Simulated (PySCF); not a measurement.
# AtF at other levels of theory

What do other methods print for AtF?

Method: method and basis as typed in the scripts; program: PySCF 2.14.0.

5 further runs of the same task are left out: 1 for a known fault of the program, 4 that didn't finish.

## Step 1: Starting geometry

AtF: 2 atoms, charge 0, spin multiplicity 1.

Bond lengths: At1–F2 1.938 Å.

## Step 2: Base script

Contents of input.py:

```python
from pyscf import gto, dft

mol = gto.M(
    atom='At 0 0 0; F 0 0 1.938',
    basis='sbkjc',
    ecp={'At': 'sbkjc', 'F': 'sbkjc'},
    charge=0,
    spin=0,
    verbose=4,
)
mf = dft.RKS(mol, xc='camb3lyp')
mf.kernel()
mf.dip_moment()
print('orbital energies (hartree):', mf.mo_energy[..., max(0, mol.nelec[1]-3):mol.nelec[0]+3].round(4))
```

Command:

```sh
python input.py
```

The log of this run is left out.

It gives: E(SCF) = -35.210319 Eh, 8 cycles, μ = 3.19 D.

The bond length is a typed value, not an optimised one.

## Step 3: MP2 (RHF)

Variant 1 changes step after the SCF: none → mp2; SCF type: RKS → RHF; functional: camb3lyp → none (Hartree–Fock).

input.py, as its differences from that of step 2:

```diff
@@ -1,2 +1,2 @@
-from pyscf import gto, dft
+from pyscf import gto, scf, mp
 
@@ -10,4 +10,5 @@
 )
-mf = dft.RKS(mol, xc='camb3lyp')
+mf = scf.RHF(mol)
 mf.kernel()
+mp.MP2(mf).kernel()
 mf.dip_moment()
```

Command:

```sh
python input.py
```

Output, shortened:

```text
[lines on the frontier levels of each cycle are left out]
PySCF version 2.14.0

[INPUT] verbose = 4
[INPUT] num. atoms = 2
[INPUT] num. electrons = 14
[INPUT] charge = 0
[INPUT] spin (= nelec alpha-beta = 2S) = 0
[INPUT] symmetry False subgroup None
[INPUT] Mole.unit = angstrom
[INPUT] Symbol           X                Y                Z      unit          X                Y                Z       unit  Magmom
[INPUT]  1 At     0.000000000000   0.000000000000   0.000000000000 AA    0.000000000000   0.000000000000   0.000000000000 Bohr   0.0
[INPUT]  2 F      0.000000000000   0.000000000000   1.938000000000 AA    0.000000000000   0.000000000000   3.662289229407 Bohr   0.0

nuclear repulsion = 13.3796095640248
number of shells = 8
number of NR pGTOs = 36
number of NR cGTOs = 16
basis = sbkjc
ecp = {'At': 'sbkjc', 'F': 'sbkjc'}

******** <class 'pyscf.scf.hf.RHF'> ********
method = RHF
initial guess = minao
damping factor = 0
level_shift factor = 0
DIIS = <class 'pyscf.scf.diis.CDIIS'>
diis_start_cycle = 1
diis_space = 8
diis_damp = 0
SCF conv_tol = 1e-09
SCF conv_tol_grad = None
SCF max_cycles = 50
direct_scf = True
direct_scf_tol = 1e-13
Set gradient conv threshold to 3.16228e-05
Initial guess from minao.
init E= -33.413006835032
cycle= 1 E= -34.394473212768  delta_E= -0.981  |g|= 1.16  |ddm|= 2.94
cycle= 2 E= -34.5592898618703  delta_E= -0.165  |g|= 0.831  |ddm|= 1.47
cycle= 3 E= -34.7008254306175  delta_E= -0.142  |g|= 0.0599  |ddm|= 0.604
cycle= 4 E= -34.7022430186203  delta_E= -0.00142  |g|= 0.0124  |ddm|= 0.092
cycle= 5 E= -34.7023524736506  delta_E= -0.000109  |g|= 0.00322  |ddm|= 0.0296
cycle= 6 E= -34.7023575943264  delta_E= -5.12e-06  |g|= 0.00043  |ddm|= 0.00605
cycle= 7 E= -34.702357675121  delta_E= -8.08e-08  |g|= 2.28e-05  |ddm|= 0.00074
cycle= 8 E= -34.7023576753152  delta_E= -1.94e-10  |g|= 2.05e-06  |ddm|= 3.81e-05
Extra cycle  E= -34.7023576753162  delta_E= -1.05e-12  |g|= 1.15e-06  |ddm|= 3.08e-06
converged SCF energy = -34.7023576753162

******** <class 'pyscf.mp.mp2.RMP2'> ********
nocc = 7, nmo = 16
E(RMP2) = -34.8308852985927  E_corr = -0.12852762327644
E(SCS-RMP2) = -34.8279468098631  E_corr = -0.125589134546875
E_corr(same-spin) = -0.0330507846748305
E_corr(oppo-spin) = -0.09547683860161
Dipole moment(X, Y, Z, Debye): -0.00000, -0.00000, -3.73670
orbital energies (hartree): [-0.6055 -0.3881 -0.3881 -0.0047  0.2237  0.2237]
```

Run time: 0.75 s. Hardware: 1 thread, shared host.

This run: E(SCF) = -34.702358 Eh, 8 cycles, E(MP2) − E(SCF) = -0.12853 Eh, μ = 3.74 D (of the SCF density).

## Step 4: Scan

Variant 2 changes functional: camb3lyp → scan.

input.py, as its differences from that of step 2:

```diff
@@ -10,3 +10,3 @@
 )
-mf = dft.RKS(mol, xc='camb3lyp')
+mf = dft.RKS(mol, xc='scan')
 mf.kernel()
```

Command:

```sh
python input.py
```

Output, shortened:

```text
[lines on the frontier levels of each cycle are left out]
[... 20 set-up lines left out, the same as in an earlier log ...]
******** <class 'pyscf.dft.rks.RKS'> ********
method = RKS
[... 12 set-up lines left out, the same as in an earlier log ...]
XC library pyscf.dft.libxc version 7.0.0
    S. Lehtola, C. Steigemann, M. J.T. Oliveira, and M. A.L. Marques.,  SoftwareX 7, 1–5 (2018)
XC functionals = scan
    J. Sun, A. Ruzsinszky, and J. P. Perdew.,  Phys. Rev. Lett. 115, 036402 (2015)
    J. Sun, A. Ruzsinszky, and J. P. Perdew.,  Phys. Rev. Lett. 115, 036402 (2015)
radial grids:
    Treutler-Ahlrichs [JCP 102, 346 (1995); DOI:10.1063/1.469408] (M4) radial grids
[... 1 set-up line left out, the same as in an earlier log ...]
becke partition: Becke, JCP 88, 2547 (1988); DOI:10.1063/1.454033
pruning grids: <function nwchem_prune>
grids dens level: 3
symmetrized grids: False
atomic radii adjust function: <function treutler_atomic_radii_adjust>
small_rho_cutoff = 0
[... 2 set-up lines left out, the same as in an earlier log ...]
tot grids = 38272
init E= -34.282729560543
cycle= 1 E= -33.9237225706342  delta_E= 0.359  |g|= 2.41  |ddm|= 3.34
cycle= 2 E= -33.6574547582077  delta_E= 0.266  |g|= 2.26  |ddm|= 3.61
cycle= 3 E= -35.2236500065405  delta_E= -1.57  |g|= 0.244  |ddm|= 2.51
cycle= 4 E= -35.2381599561612  delta_E= -0.0145  |g|= 0.0412  |ddm|= 0.307
cycle= 5 E= -35.2388213343823  delta_E= -0.000661  |g|= 0.0177  |ddm|= 0.0967
cycle= 6 E= -35.2389132945394  delta_E= -9.2e-05  |g|= 0.00103  |ddm|= 0.0206
cycle= 7 E= -35.2389136527587  delta_E= -3.58e-07  |g|= 0.000253  |ddm|= 0.00141
cycle= 8 E= -35.2389136679901  delta_E= -1.52e-08  |g|= 3.3e-05  |ddm|= 0.000217
cycle= 9 E= -35.2389136682619  delta_E= -2.72e-10  |g|= 1.56e-06  |ddm|= 3.14e-05
Extra cycle  E= -35.2389136682589  delta_E= 2.96e-12  |g|= 3.88e-06  |ddm|= 5.24e-06
converged SCF energy = -35.2389136682589
Dipole moment(X, Y, Z, Debye):  0.00000, -0.00000, -2.85908
orbital energies (hartree): [-0.3861 -0.2537 -0.2537 -0.1548  0.1573  0.1573]
```

Run time: 1.1 s. Hardware: 1 thread, shared host.

This run: E(SCF) = -35.238914 Eh, 9 cycles, μ = 2.86 D.

## Step 5: Frequency run (RHF)

Variant 3 changes step after the SCF: none → frequency; SCF type: RKS → RHF; functional: camb3lyp → none (Hartree–Fock).

input.py, as its differences from that of step 2:

```diff
@@ -1,2 +1,3 @@
-from pyscf import gto, dft
+from pyscf import gto, scf
+from pyscf.hessian import thermo
 
@@ -10,4 +11,6 @@
 )
-mf = dft.RKS(mol, xc='camb3lyp')
+mf = scf.RHF(mol)
 mf.kernel()
+hess = mf.Hessian().kernel()
+print('wavenumber (cm^-1) =', thermo.harmonic_analysis(mol, hess)['freq_wavenumber'].round(1))
 mf.dip_moment()
```

Command:

```sh
python input.py
```

Output, shortened:

```text
[lines on the frontier levels of each cycle are left out]
[... 36 set-up lines left out, the same as in an earlier log ...]
init E= -33.413006835032
cycle= 1 E= -34.394473212768  delta_E= -0.981  |g|= 1.16  |ddm|= 2.94
cycle= 2 E= -34.5592898618703  delta_E= -0.165  |g|= 0.831  |ddm|= 1.47
cycle= 3 E= -34.7008254306175  delta_E= -0.142  |g|= 0.0599  |ddm|= 0.604
cycle= 4 E= -34.7022430186203  delta_E= -0.00142  |g|= 0.0124  |ddm|= 0.092
cycle= 5 E= -34.7023524736506  delta_E= -0.000109  |g|= 0.00322  |ddm|= 0.0296
cycle= 6 E= -34.7023575943264  delta_E= -5.12e-06  |g|= 0.00043  |ddm|= 0.00605
cycle= 7 E= -34.702357675121  delta_E= -8.08e-08  |g|= 2.28e-05  |ddm|= 0.00074
cycle= 8 E= -34.7023576753152  delta_E= -1.94e-10  |g|= 2.05e-06  |ddm|= 3.81e-05
Extra cycle  E= -34.7023576753162  delta_E= -1.05e-12  |g|= 1.15e-06  |ddm|= 3.08e-06
converged SCF energy = -34.7023576753162
wavenumber (cm^-1) = [740.4]
Dipole moment(X, Y, Z, Debye): -0.00000, -0.00000, -3.73670
orbital energies (hartree): [-0.6055 -0.3881 -0.3881 -0.0047  0.2237  0.2237]
```

Wall time 1.7 s (1 thread, shared host).

Result: E(SCF) = -34.702358 Eh, 8 cycles, μ = 3.74 D, wavenumbers 740 cm⁻¹.

The bond length is a typed value, not an optimised one, so the wavenumber is not that of the minimum.

## Step 6: Pbe

Variant 4 changes functional: camb3lyp → pbe.

input.py, as its differences from that of step 2:

```diff
@@ -10,3 +10,3 @@
 )
-mf = dft.RKS(mol, xc='camb3lyp')
+mf = dft.RKS(mol, xc='pbe')
 mf.kernel()
```

Command:

```sh
python input.py
```

Output, shortened:

```text
[lines on the frontier levels of each cycle are left out]
[... 36 set-up lines left out, the same as in an earlier log ...]
XC functionals = pbe
    J. P. Perdew, K. Burke, and M. Ernzerhof.,  Phys. Rev. Lett. 77, 3865 (1996)
    J. P. Perdew, K. Burke, and M. Ernzerhof.,  Phys. Rev. Lett. 78, 1396 (1997)
    J. P. Perdew, K. Burke, and M. Ernzerhof.,  Phys. Rev. Lett. 77, 3865 (1996)
    J. P. Perdew, K. Burke, and M. Ernzerhof.,  Phys. Rev. Lett. 78, 1396 (1997)
[... 12 set-up lines left out, the same as in an earlier log ...]
init E= -34.2952493760821
cycle= 1 E= -33.5536699752261  delta_E= 0.742  |g|= 2.79  |ddm|= 3.55
cycle= 2 E= -33.2602341570894  delta_E= 0.293  |g|= 2.47  |ddm|= 4.01
cycle= 3 E= -35.1888720834548  delta_E= -1.93  |g|= 0.51  |ddm|= 2.97
cycle= 4 E= -35.2471736501114  delta_E= -0.0583  |g|= 0.072  |ddm|= 0.627
cycle= 5 E= -35.2493124364507  delta_E= -0.00214  |g|= 0.0605  |ddm|= 0.251
cycle= 6 E= -35.2503638963643  delta_E= -0.00105  |g|= 0.00238  |ddm|= 0.0738
cycle= 7 E= -35.2503656990679  delta_E= -1.8e-06  |g|= 0.000252  |ddm|= 0.00359
cycle= 8 E= -35.2503657193314  delta_E= -2.03e-08  |g|= 0.000105  |ddm|= 0.000566
cycle= 9 E= -35.2503657222156  delta_E= -2.88e-09  |g|= 9.26e-06  |ddm|= 0.000103
cycle= 10 E= -35.2503657222372  delta_E= -2.16e-11  |g|= 1.28e-07  |ddm|= 9.2e-06
Extra cycle  E= -35.2503657222371  delta_E= 5.68e-14  |g|= 3.7e-07  |ddm|= 5.24e-07
converged SCF energy = -35.2503657222371
Dipole moment(X, Y, Z, Debye): -0.00000, -0.00000, -2.78807
orbital energies (hartree): [-0.3656 -0.2426 -0.2426 -0.1601  0.1155  0.1155]
```

Wall time 1 s (1 thread, shared host).

Result: E(SCF) = -35.250366 Eh, 10 cycles, μ = 2.79 D.

## Step 7: Wb97

Variant 5 changes functional: camb3lyp → wb97.

input.py, as its differences from that of step 2:

```diff
@@ -10,3 +10,3 @@
 )
-mf = dft.RKS(mol, xc='camb3lyp')
+mf = dft.RKS(mol, xc='wb97')
 mf.kernel()
```

Command:

```sh
python input.py
```

Output, shortened:

```text
[lines on the frontier levels of each cycle are left out]
[... 36 set-up lines left out, the same as in an earlier log ...]
XC functionals = wb97
    J.-D. Chai and M. Head-Gordon.,  J. Chem. Phys. 128, 084106 (2008)
[... 12 set-up lines left out, the same as in an earlier log ...]
init E= -34.0919837826723
cycle= 1 E= -34.4730943561214  delta_E= -0.381  |g|= 1.86  |ddm|= 3.07
cycle= 2 E= -34.5541008041637  delta_E= -0.081  |g|= 1.69  |ddm|= 2.59
cycle= 3 E= -35.24199704504  delta_E= -0.688  |g|= 0.0561  |ddm|=  1.4
cycle= 4 E= -35.2436888766997  delta_E= -0.00169  |g|= 0.0202  |ddm|= 0.106
cycle= 5 E= -35.243820300463  delta_E= -0.000131  |g|= 0.00463  |ddm|= 0.0304
cycle= 6 E= -35.2438257129233  delta_E= -5.41e-06  |g|= 0.000164  |ddm|= 0.00641
cycle= 7 E= -35.2438257230847  delta_E= -1.02e-08  |g|= 2.16e-05  |ddm|= 0.000275
cycle= 8 E= -35.2438257233298  delta_E= -2.45e-10  |g|= 3.95e-06  |ddm|= 4.65e-05
Extra cycle  E= -35.2438257233296  delta_E= 1.78e-13  |g|= 4.51e-06  |ddm|= 6.42e-06
converged SCF energy = -35.2438257233296
Dipole moment(X, Y, Z, Debye):  0.00000, -0.00000, -3.25676
orbital energies (hartree): [-0.5411 -0.3803 -0.3803 -0.0414  0.215   0.215 ]
```

Wall time 1 s (1 thread, shared host).

Result: E(SCF) = -35.243826 Eh, 8 cycles, μ = 3.26 D.

## Step 8: All runs together

```tsv
run	E(SCF) (hartree)	from base (eV)	cycles	gap (eV)	SCF dipole (D)	after the SCF
base	-35.210319	0	8	6.83	3.19	n/a
MP2 (RHF)	-34.702358	not comparable	8	10.43	3.74	MP2 correlation -3.497 eV
scan	-35.238914	not comparable	9	2.69	2.86	n/a
frequency run (RHF)	-34.702358	not comparable	8	10.43	3.74	highest mode 740 cm⁻¹
pbe	-35.250366	not comparable	10	2.24	2.79	n/a
wb97	-35.243826	not comparable	8	9.22	3.26	n/a
```

Wall time on 1 thread, shared host, start-up included: base 1.2 s; MP2 (RHF) 0.75 s; scan 1.1 s; frequency run (RHF) 1.7 s; pbe 1 s; wb97 1 s.

In words: Total energies of different functionals can't be compared with each other; differences within one functional can.
